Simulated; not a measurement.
# CH₃BO₂Si: single points with varied inputs

Aim: run CH₃BO₂Si under a spread of inputs, and see what each costs and gives.

The runs use an electronic-structure code, Gaussian basis; the settings change from run to run.

### 1 The relaxed structure

An earlier PBE0-D4 in a triple-zeta def2 set relaxation fixed the geometry.

8 atoms, charge 0, spin multiplicity 1.

Atoms are counted from 1 here; the program's logs count them from 0.

Bond lengths: O1–C2 1.146 Å, C2–B3 1.449 Å, B3–Si4 1.841 Å, B3–H6 1.189 Å, Si4–O5 1.635 Å, Si4–H7 1.486 Å, O5–H8 0.958 Å. Angles: O1–C2–B3 178.2°, C2–B3–Si4 111.5°, C2–B3–H6 123.3°, Si4–B3–H6 125.1°, B3–Si4–O5 123.8°, B3–Si4–H7 126.8°, O5–Si4–H7 109.4°, Si4–O5–H8 118.3°.

### 2 rPW86-PBE/def2-SVPD

Set apart from the defaults: atoms shaken by 0.15 Å, finite nuclei, relativity set to scalar.

Input file in.yaml:

```yaml
crystal:
  periodic: [false, false, false]
  atoms:
    - {symbol: O, position_ang: [-0.270746, -2.047333, 1.770884]}
    - {symbol: C, position_ang: [0.189105, -1.193213, 1.601633]}
    - {symbol: B, position_ang: [0.900319, 0.017010, 0.814593]}
    - {symbol: Si, position_ang: [0.105889, 0.645431, -0.682788]}
    - {symbol: O, position_ang: [-1.304102, -0.285235, -1.393928]}
    - {symbol: H, position_ang: [1.731583, 0.832560, 1.349528]}
    - {symbol: H, position_ang: [-0.006461, 1.825856, -1.419461]}
    - {symbol: H, position_ang: [-1.574923, -0.055362, -1.962095]}
basis:
  gaussian: {orbitals: def2-SVPD, nuclear_model: gaussian}
hamiltonian: {xc: {name: rPW86-PBE}, pseudopotentials: {relativity: scalar}}
output: {forces: true}
```

Run with:

```
$ dft run in.yaml --threads 2 --pin off --events-out ev --progress --plain --max-ram 4352MiB
```

What it wrote (excerpt; [...] marks lines left out):

```text
Functional definition: rPW86-PBE
  name "rPW86-PBE"
  cite "Murray, Lee & Langreth, J. Chem. Theory Comput. 5, 2754 (2009) doi:10.1021/ct900365q"
  cite "Perdew, Burke & Ernzerhof, Phys. Rev. Lett. 77, 3865 (1996) doi:10.1103/PhysRevLett.77.3865"
  parent pbe
[...]
1118 factors; their error is unknown
[...]
mean field -13756.52131243 eV, -505.5428337266 hartree, gradient 2.4e-5 eV, S^2 0.000000; 0 other end points of the search recorded, 0 dependent functions left out
[...]
reference -13756.52144552 eV, -505.5428386177 hartree; 22, 22 occupied and 112, 112 virtual orbitals, 1118 factors
Total energy: -13756.52144552 eV, -505.5428386177 hartree
Relativity: scalar
Atom 0 at    -0.270746    -2.047333     1.770884 Å, force   -16.133014   -29.609764     6.914357 eV/Å
Atom 1 at     0.189105    -1.193213     1.601633 Å, force    17.175126    31.014780    -8.791324 eV/Å
Atom 2 at     0.900319     0.017010     0.814593 Å, force     0.582706    -0.159141     2.970283 eV/Å
Atom 3 at     0.105889     0.645431    -0.682788 Å, force    -3.019909    -2.941405    -0.641975 eV/Å
Atom 4 at    -1.304102    -0.285235    -1.393928 Å, force    21.484426   -15.824801    42.258862 eV/Å
Atom 5 at     1.731583     0.832560     1.349528 Å, force    -0.856984    -1.128443    -0.404221 eV/Å
Atom 6 at    -0.006461     1.825856    -1.419461 Å, force     0.454662     1.871571    -0.980093 eV/Å
Atom 7 at    -1.574923    -0.055362    -1.962095 Å, force   -19.687013    16.777204   -41.325890 eV/Å
Dipole moment:    -0.016892     0.052117     0.045151 e Å
```

Wall time 2.4 s (2 threads of Intel Xeon 6975P-C, shared host).

Largest force 49.978 eV/Å, dipole 0.34 D.

### 3 BHLYP/cc-pVTZ-DK

This run has the search for lower states set to off.

Input file in.yaml:

```yaml
crystal:
  periodic: [false, false, false]
  atoms:
    - {symbol: O, position_ang: [-0.032964, -2.041439, 1.885518]}
    - {symbol: C, position_ang: [0.364478, -1.054200, 1.459451]}
    - {symbol: B, position_ang: [0.836936, 0.190016, 0.885315]}
    - {symbol: Si, position_ang: [-0.054914, 0.596825, -0.673253]}
    - {symbol: O, position_ang: [-1.230876, -0.337700, -1.318849]}
    - {symbol: H, position_ang: [1.694701, 0.851355, 1.375280]}
    - {symbol: H, position_ang: [0.158809, 1.788282, -1.534787]}
    - {symbol: H, position_ang: [-1.643870, -0.050340, -2.134475]}
basis:
  gaussian: {orbitals: cc-pVTZ-DK}
hamiltonian: {xc: {name: BHLYP}}
scf: {lower_state_search: off}
```

Launched as before.

What it wrote (excerpt; [...] marks lines left out):

```text
Functional definition: BHLYP
  name "BHLYP"
  cite "Becke, J. Chem. Phys. 98, 1372 (1993) doi:10.1063/1.464304"
  cite "Becke, Phys. Rev. A 38, 3098 (1988) doi:10.1103/PhysRevA.38.3098"
  cite "Lee, Yang & Parr, Phys. Rev. B 37, 785 (1988) doi:10.1103/PhysRevB.37.785"
[...]
1295 factors; their error is unknown
[...]
mean field -13752.90584350 eV, -505.4099676942 hartree, gradient 3.2e-6 eV, S^2 0.000000; 0 other end points of the search recorded, 0 dependent functions left out
reference -13752.90600983 eV, -505.4099738068 hartree; 22, 22 occupied and 174, 174 virtual orbitals, 1295 factors
Total energy: -13752.90600983 eV, -505.4099738068 hartree
Relativity: scalar
Checks for a lower state left out: stability, starts, cluster_reference, orbital_swaps, neighbouring_geometries, increment
```

It took 1.1 s on 2 threads of Intel Xeon 6975P-C, shared host; peak memory 0.33 GiB.

### 4 SVWN5/cc-pVDZ

Set apart from the defaults: atoms shaken by 0.15 Å.

Input file in.yaml:

```yaml
crystal:
  periodic: [false, false, false]
  atoms:
    - {symbol: O, position_ang: [-0.028663, -2.076543, 1.789575]}
    - {symbol: C, position_ang: [0.558365, -0.975604, 1.513298]}
    - {symbol: B, position_ang: [0.706736, 0.251562, 0.884082]}
    - {symbol: Si, position_ang: [-0.175972, 0.747218, -0.510873]}
    - {symbol: O, position_ang: [-0.839214, -0.265388, -1.573268]}
    - {symbol: H, position_ang: [1.453621, 0.743380, 1.203449]}
    - {symbol: H, position_ang: [0.274380, 1.755293, -1.548211]}
    - {symbol: H, position_ang: [-1.511923, -0.298384, -2.323285]}
basis:
  gaussian: {orbitals: cc-pVDZ}
hamiltonian: {xc: {name: SVWN5}}
output: {forces: true}
```

The command is unchanged.

What it wrote (excerpt; [...] marks lines left out):

```text
Functional definition: SVWN5
  name "SVWN5"
  cite "Dirac, Proc. Camb. Phil. Soc. 26, 376 (1930) doi:10.1017/S0305004100016108"
  cite "Slater, Phys. Rev. 81, 385 (1951) doi:10.1103/PhysRev.81.385"
  cite "Vosko, Wilk & Nusair, Can. J. Phys. 58, 1200 (1980) doi:10.1139/p80-159"
[...]
1016 factors; their error is unknown
[...]
mean field -13652.64658339 eV, -501.7255078433 hartree, gradient 3.0e-5 eV, S^2 0.000000; 0 other end points of the search recorded, 0 dependent functions left out
[...]
reference -13652.64661340 eV, -501.7255089461 hartree; 22, 22 occupied and 67, 67 virtual orbitals, 1016 factors
Total energy: -13652.64661340 eV, -501.7255089461 hartree
Atom 0 at    -0.028663    -2.076543     1.789575 Å, force     4.385920     6.323215    -0.966026 eV/Å
Atom 1 at     0.558365    -0.975604     1.513298 Å, force    -6.232299    -8.917327     1.213162 eV/Å
Atom 2 at     0.706736     0.251562     0.884082 Å, force    -5.824945    -5.033559    -0.818127 eV/Å
Atom 3 at    -0.175972     0.747218    -0.510873 Å, force    -0.423917     1.402652    -3.449801 eV/Å
Atom 4 at    -0.839214    -0.265388    -1.573268 Å, force    -2.347357    -2.014784    -1.737767 eV/Å
Atom 5 at     1.453621     0.743380     1.203449 Å, force     9.238576     6.992311     3.665863 eV/Å
Atom 6 at     0.274380     1.755293    -1.548211 Å, force     0.043919     0.788208     0.657948 eV/Å
Atom 7 at    -1.511923    -0.298384    -2.323285 Å, force     1.160102     0.459284     1.434748 eV/Å
Dipole moment:    -0.344676     0.308698    -0.524175 e Å
```

Run time: 0.45 s. Hardware: 2 threads of Intel Xeon 6975P-C, shared host.

Largest force 12.152 eV/Å, dipole 3.36 D.

### 5 revPBE0/def2-TZVPP

This run has D3(BJ) with three-body dispersion, high accuracy.

Input file in.yaml:

```yaml
crystal:
  periodic: [false, false, false]
  atoms:
    - {symbol: O, position_ang: [-0.032964, -2.041439, 1.885518]}
    - {symbol: C, position_ang: [0.364478, -1.054200, 1.459451]}
    - {symbol: B, position_ang: [0.836936, 0.190016, 0.885315]}
    - {symbol: Si, position_ang: [-0.054914, 0.596825, -0.673253]}
    - {symbol: O, position_ang: [-1.230876, -0.337700, -1.318849]}
    - {symbol: H, position_ang: [1.694701, 0.851355, 1.375280]}
    - {symbol: H, position_ang: [0.158809, 1.788282, -1.534787]}
    - {symbol: H, position_ang: [-1.643870, -0.050340, -2.134475]}
basis:
  gaussian: {orbitals: def2-TZVPP}
hamiltonian: {xc: {name: revPBE0}, dispersion: d3bjatm}
accuracy: high
output: {forces: true}
```

Same command.

What it wrote (excerpt; [...] marks lines left out):

```text
Functional definition: revPBE0
  name "revPBE0"
  cite "Zhang & Yang, Phys. Rev. Lett. 80, 890 (1998) doi:10.1103/PhysRevLett.80.890"
  cite "Adamo & Barone, J. Chem. Phys. 110, 6158 (1999) doi:10.1063/1.478522"
  cite "Perdew, Burke & Ernzerhof, Phys. Rev. Lett. 77, 3865 (1996) doi:10.1103/PhysRevLett.77.3865"
[...]
3493 factors; integrals over basis functions are off by at most 3.4e-8 eV
[...]
mean field -13731.99393628 eV, -504.6414692786 hartree, gradient 5.4e-8 eV, S^2 0.000000; 0 other end points of the search recorded, 0 dependent functions left out
[...]
reference -13731.99393983 eV, -504.6414694091 hartree; 22, 22 occupied and 186, 186 virtual orbitals, 3493 factors
Total energy: -13732.35186664 eV, -504.6546229765 hartree
Atom 0 at    -0.032964    -2.041439     1.885518 Å, force    -0.083248    -0.201538     0.084132 eV/Å
Atom 1 at     0.364478    -1.054200     1.459451 Å, force     0.040099     0.070818    -0.015530 eV/Å
Atom 2 at     0.836936     0.190016     0.885315 Å, force     0.086642     0.109118     0.008910 eV/Å
Atom 3 at    -0.054914     0.596825    -0.673253 Å, force     0.050007     0.087014    -0.017800 eV/Å
Atom 4 at    -1.230876    -0.337700    -1.318849 Å, force    -0.154401    -0.055191    -0.149003 eV/Å
Atom 5 at     1.694701     0.851355     1.375280 Å, force     0.002955     0.001096     0.002962 eV/Å
Atom 6 at     0.158809     1.788282    -1.534787 Å, force     0.009885     0.020250    -0.006645 eV/Å
Atom 7 at    -1.643870    -0.050340    -2.134475 Å, force     0.048062    -0.031567     0.092975 eV/Å
Dipole moment:    -0.229106     0.293703    -0.581436 e Å
```

Wall time 12 s (2 threads of Intel Xeon 6975P-C, shared host); peak memory 1.1 GiB.

Largest force 0.234 eV/Å, dipole 3.32 D.

### 6 PBE0-DH/cc-pVDZ

Options: atoms shaken by 0.08 Å.

Input file in.yaml:

```yaml
crystal:
  periodic: [false, false, false]
  atoms:
    - {symbol: O, position_ang: [0.023785, -1.916349, 1.791706]}
    - {symbol: C, position_ang: [0.282834, -1.050952, 1.505855]}
    - {symbol: B, position_ang: [0.802100, 0.252973, 0.959562]}
    - {symbol: Si, position_ang: [0.046705, 0.520795, -0.704262]}
    - {symbol: O, position_ang: [-1.383943, -0.403368, -1.457556]}
    - {symbol: H, position_ang: [1.769819, 0.840284, 1.420528]}
    - {symbol: H, position_ang: [0.132603, 1.733970, -1.623833]}
    - {symbol: H, position_ang: [-1.759934, -0.093503, -2.098045]}
basis:
  gaussian: {orbitals: cc-pVDZ}
hamiltonian: {xc: {name: PBE0-DH}}
output: {forces: true}
```

The command is unchanged.

What it wrote (excerpt; [...] marks lines left out):

```text
Functional definition: PBE0-DH
  name "PBE0-DH"
  cite "Brémond & Adamo, J. Chem. Phys. 135, 024106 (2011) doi:10.1063/1.3604569"
  cite "Perdew, Burke & Ernzerhof, Phys. Rev. Lett. 77, 3865 (1996) doi:10.1103/PhysRevLett.77.3865"
[...]
833 factors; integrals over basis functions are off by at most 9.9e-4 eV
[...]
mean field -13714.58983383 eV, -504.0018803103 hartree, gradient 5.1e-6 eV, S^2 0.000000; 0 other end points of the search recorded, 0 dependent functions left out
9 core orbitals not correlated: weight in the atoms' cores, before any rotation towards them, 1.000 or more for the frozen orbitals, at most 0.000 for the correlated occupied ones
reference -13714.58984994 eV, -504.0018809026 hartree; 13, 13 occupied and 67, 67 virtual orbitals, 833 factors
second order -21.68885098 eV of doubles, -0.00000000 eV of singles
[...]
Total energy: -13717.30095632 eV, -504.1015122241 hartree
Atom 0 at     0.023785    -1.916349     1.791706 Å, force   -13.199868   -42.254204    14.251364 eV/Å
Atom 1 at     0.282834    -1.050952     1.505855 Å, force    13.642912    42.109365   -14.108197 eV/Å
Atom 2 at     0.802100     0.252973     0.959562 Å, force    -0.036254     0.031500    -0.205192 eV/Å
Atom 3 at     0.046705     0.520795    -0.704262 Å, force    -3.051917    -0.355393    -2.133302 eV/Å
Atom 4 at    -1.383943    -0.403368    -1.457556 Å, force     9.530663    -4.832387    13.769277 eV/Å
Atom 5 at     1.769819     0.840284     1.420528 Å, force    -0.612676    -0.347228    -0.172602 eV/Å
Atom 6 at     0.132603     1.733970    -1.623833 Å, force     0.309413    -0.472597     0.404472 eV/Å
Atom 7 at    -1.759934    -0.093503    -2.098045 Å, force    -6.582273     6.120944   -11.805820 eV/Å
Dipole moment:    -0.031128    -0.126678     0.016509 e Å
```

Wall time 2.4 s (2 threads of Intel Xeon 6975P-C, shared host).

Largest force 46.505 eV/Å, dipole 0.63 D.

### 7 PBE/aug-cc-pVDZ

This run has D4 dispersion.

Input file in.yaml:

```yaml
crystal:
  periodic: [false, false, false]
  atoms:
    - {symbol: O, position_ang: [-0.032964, -2.041439, 1.885518]}
    - {symbol: C, position_ang: [0.364478, -1.054200, 1.459451]}
    - {symbol: B, position_ang: [0.836936, 0.190016, 0.885315]}
    - {symbol: Si, position_ang: [-0.054914, 0.596825, -0.673253]}
    - {symbol: O, position_ang: [-1.230876, -0.337700, -1.318849]}
    - {symbol: H, position_ang: [1.694701, 0.851355, 1.375280]}
    - {symbol: H, position_ang: [0.158809, 1.788282, -1.534787]}
    - {symbol: H, position_ang: [-1.643870, -0.050340, -2.134475]}
basis:
  gaussian: {orbitals: aug-cc-pVDZ}
hamiltonian: {xc: {name: PBE}, dispersion: d4}
```

The command is unchanged.

What it wrote:

```text
Functional definition: PBE
  name "PBE"
  cite "Perdew, Burke & Ernzerhof, Phys. Rev. Lett. 77, 3865 (1996) doi:10.1103/PhysRevLett.77.3865"
  parent pbe
  parameter kappa = 0.804
  parameter beta = 0.06672455060314922
  exchange = pbe_x(kappa = kappa, mu = beta*pi^2/3)
  correlation = pbe_c(beta = beta)
1274 factors; their error is unknown
mean field evaluation 1: about -13710.1918 eV, gradient 7.6e1 eV
mean field evaluation 2: about -13666.2077 eV, gradient 1.5e2 eV
mean field evaluation 4: about -13721.5733 eV, gradient 2.6e1 eV
mean field evaluation 8: about -13723.7463 eV, gradient 1.0e0 eV
mean field evaluation 16: about -13723.6904 eV, gradient 6.1e-5 eV
mean field -13723.69037876 eV, -504.3363191679 hartree, gradient 6.1e-5 eV, S^2 0.000000; 0 other end points of the search recorded, 0 dependent functions left out
reference -13723.69046288 eV, -504.3363222594 hartree; 22, 22 occupied and 124, 124 virtual orbitals, 1274 factors
Total energy: -13723.85978202 eV, -504.3425446228 hartree
```

It took 1.3 s on 2 threads of Intel Xeon 6975P-C, shared host.

### 8 B97M-V/aug-cc-pVDZ

Options: multiplicity 3.

in.yaml: that of step 7 with these lines changed.

```diff
@@ -13,2 +13,3 @@
   gaussian: {orbitals: aug-cc-pVDZ}
-hamiltonian: {xc: {name: PBE}, dispersion: d4}
+magnetization: {spin_polarized: true, initial_magnetization: 2}
+hamiltonian: {xc: {name: B97M-V}}
```

Same command.

What it wrote (excerpt; [...] marks lines left out):

```text
Functional definition: B97M-V
  name "B97M-V"
  cite "Mardirossian & Head-Gordon, J. Chem. Phys. 142, 074111 (2015) doi:10.1063/1.4907719"
  cite "Becke, J. Chem. Phys. 107, 8554 (1997) doi:10.1063/1.475007"
  cite "Vydrov & Van Voorhis, J. Chem. Phys. 133, 244103 (2010) doi:10.1063/1.3521275"
  # Of w^i u^j: cxij and so on, Table III.
[...]
  gx(w, u) = cx00 + cx01*u + cx02*u^2 + (cx10 + cx11*u)*w
  gss(w, u) = css00 + css02*u^2 + css10*w + (css32*w^3 + css42*w^4)*u^2
  gos(w, u) = cos00 + cos01*u + cos03*u^3 + cos10*w + cos32*w^3*u^2
[...]
      + integral(e_c_pw_mod_opposite_spin*gos(b97_w_opposite, b97_u_opposite)) + vv10(b, c)
1274 factors; their error is unknown
[...]
mean field -13729.44008819 eV, -504.5476170921 hartree, gradient 2.0e-5 eV, S^2 2.008000; 3 other end points of the search recorded, 0 dependent functions left out
reference -13729.44022620 eV, -504.5476221641 hartree; 23, 21 occupied and 123, 125 virtual orbitals, 1274 factors
Total energy: -13729.44022620 eV, -504.5476221641 hartree
```

Wall time 9.5 s (2 threads of Intel Xeon 6975P-C, shared host); peak memory 0.43 GiB.

⟨S²⟩ 2.008.

### 9 SVWN5/6-31G

Options: high accuracy.

in.yaml: that of step 8 with these lines changed.

```diff
@@ -12,4 +12,5 @@
 basis:
-  gaussian: {orbitals: aug-cc-pVDZ}
-magnetization: {spin_polarized: true, initial_magnetization: 2}
-hamiltonian: {xc: {name: B97M-V}}
+  gaussian: {orbitals: 6-31G}
+hamiltonian: {xc: {name: SVWN5}}
+accuracy: high
+output: {forces: true}
```

Same command.

What it wrote (excerpt; [...] marks lines left out):

```text
Functional definition: SVWN5
  name "SVWN5"
  cite "Dirac, Proc. Camb. Phil. Soc. 26, 376 (1930) doi:10.1017/S0305004100016108"
  cite "Slater, Phys. Rev. 81, 385 (1951) doi:10.1103/PhysRev.81.385"
  cite "Vosko, Wilk & Nusair, Can. J. Phys. 58, 1200 (1980) doi:10.1139/p80-159"
[...]
1283 factors; integrals over basis functions are off by at most 4.1e-9 eV
[...]
mean field -13652.02490921 eV, -501.7026617385 hartree, gradient 5.5e-8 eV, S^2 0.000000; 0 other end points of the search recorded, 0 dependent functions left out
[...]
reference -13652.02491218 eV, -501.7026618477 hartree; 22, 22 occupied and 33, 33 virtual orbitals, 1283 factors
Total energy: -13652.02491218 eV, -501.7026618477 hartree
Atom 0 at    -0.032964    -2.041439     1.885518 Å, force    -1.369567    -3.440550     1.505173 eV/Å
Atom 1 at     0.364478    -1.054200     1.459451 Å, force     1.501572     3.617435    -1.502200 eV/Å
Atom 2 at     0.836936     0.190016     0.885315 Å, force    -0.237628    -0.606553     0.270394 eV/Å
Atom 3 at    -0.054914     0.596825    -0.673253 Å, force     1.963110     1.282988     1.342786 eV/Å
Atom 4 at    -1.230876    -0.337700    -1.318849 Å, force    -1.292752    -1.450182    -0.304732 eV/Å
Atom 5 at     1.694701     0.851355     1.375280 Å, force     0.153706     0.178767     0.030157 eV/Å
Atom 6 at     0.158809     1.788282    -1.534787 Å, force     0.106720     0.490807    -0.330671 eV/Å
Atom 7 at    -1.643870    -0.050340    -2.134475 Å, force    -0.825162    -0.072712    -1.010908 eV/Å
Dipole moment:    -0.154224     0.382293    -0.568056 e Å
```

Run time: 1.4 s. Hardware: 2 threads of Intel Xeon 6975P-C, shared host.

Largest force 4.195 eV/Å, dipole 3.37 D.

### 10 wB97X-V/def2-TZVP

Set apart from the defaults: density fitting with def2-universal-jkfit.

in.yaml: that of step 9 with these lines changed.

```diff
@@ -12,5 +12,4 @@
 basis:
-  gaussian: {orbitals: 6-31G}
-hamiltonian: {xc: {name: SVWN5}}
-accuracy: high
+  gaussian: {orbitals: def2-TZVP, fitting: {mean_field: def2-universal-jkfit}}
+hamiltonian: {xc: {name: wB97X-V}}
 output: {forces: true}
```

Same command.

What it wrote (excerpt; [...] marks lines left out):

```text
Functional definition: wB97X-V
  name "wB97X-V"
  cite "Mardirossian & Head-Gordon, Phys. Chem. Chem. Phys. 16, 9904 (2014) doi:10.1039/C3CP54374A"
  cite "Becke, J. Chem. Phys. 107, 8554 (1997) doi:10.1063/1.475007"
  cite "Vydrov & Van Voorhis, J. Chem. Phys. 133, 244103 (2010) doi:10.1063/1.3521275"
[...]
      + integral(e_c_pw_opposite_spin*poly(b97_u_opposite, cos0, cos1)) + vv10(b, c)
486 factors; integrals over basis functions are off by at most 8.8e-1 eV
486 factors; integrals over basis functions are off by at most 1.0e-6 eV
[...]
mean field -13732.94486398 eV, -504.6764152268 hartree, gradient 3.8e-5 eV, S^2 0.000000; 0 other end points of the search recorded, 0 dependent functions left out
[...]
reference -13732.94486201 eV, -504.6764151546 hartree; 22, 22 occupied and 157, 157 virtual orbitals, 486 factors
Total energy: -13732.94486201 eV, -504.6764151546 hartree
Atom 0 at    -0.032964    -2.041439     1.885518 Å, force    -0.018021    -0.049556     0.023835 eV/Å
Atom 1 at     0.364478    -1.054200     1.459451 Å, force    -0.085720    -0.196752     0.076233 eV/Å
Atom 2 at     0.836936     0.190016     0.885315 Å, force     0.054882     0.334567    -0.248904 eV/Å
Atom 3 at    -0.054914     0.596825    -0.673253 Å, force     0.122996    -0.018594     0.179020 eV/Å
Atom 4 at    -1.230876    -0.337700    -1.318849 Å, force    -0.002262    -0.009511     0.006477 eV/Å
Atom 5 at     1.694701     0.851355     1.375280 Å, force     0.014453    -0.021980     0.040164 eV/Å
Atom 6 at     0.158809     1.788282    -1.534787 Å, force    -0.026464    -0.037952     0.001505 eV/Å
Atom 7 at    -1.643870    -0.050340    -2.134475 Å, force    -0.059865    -0.000223    -0.078330 eV/Å
Dipole moment:    -0.250837     0.305732    -0.621418 e Å
```

It took 3.8 s on 2 threads of Intel Xeon 6975P-C, shared host; peak memory 0.39 GiB.

Largest force 0.421 eV/Å, dipole 3.54 D.

### 11 The runs in one table

```
              level  charge  multiplicity  geometry  functions  energy (eV)    time
rPW86-PBE/def2-SVPD       0             1    shaken        134   -13756.521   2.4 s
   BHLYP/cc-pVTZ-DK       0             1   relaxed        196   -13752.906   1.1 s
      SVWN5/cc-pVDZ       0             1    shaken         89   -13652.647  0.45 s
 revPBE0/def2-TZVPP       0             1   relaxed        208   -13732.352    12 s
    PBE0-DH/cc-pVDZ       0             1    shaken         89   -13717.301   2.4 s
    PBE/aug-cc-pVDZ       0             1   relaxed        146   -13723.860   1.3 s
 B97M-V/aug-cc-pVDZ       0             3   relaxed        146   -13729.440   9.5 s
        SVWN5/6-31G       0             1   relaxed         55   -13652.025   1.4 s
  wB97X-V/def2-TZVP       0             1   relaxed        179   -13732.945   3.8 s
```

### 12 Outcome

| quantity | value |
| --- | --- |
| runs | 9 |
| quickest | SVWN5/cc-pVDZ, 0.45 s |
| slowest | revPBE0/def2-TZVPP, 12 s |
| spread of total energies, same state and geometry | 100.9 eV |
| dipole, same state and geometry | 3.32 to 3.54 D |

**Reading.** revPBE0/def2-TZVPP took 26 times as long as SVWN5/cc-pVDZ. The jobs differ in tasks and options as well as level. Total energies at one charge and spin differ by 101 eV between levels, so only differences within one level mean anything. Some of these runs are scalar-relativistic and others not, which shifts the totals of all-electron atoms past neon by eV; core potentials, where a basis has them, take the core out of the total altogether. At the PBE0-D4/def2-TZVP geometry and in the same state, runs without warnings or point charges leave forces up to 4.19 eV/Å (SVWN5/6-31G), against 50.0 eV/Å where the atoms were moved. At that geometry and state the dipole changes by 7 % between the lowest and highest value.
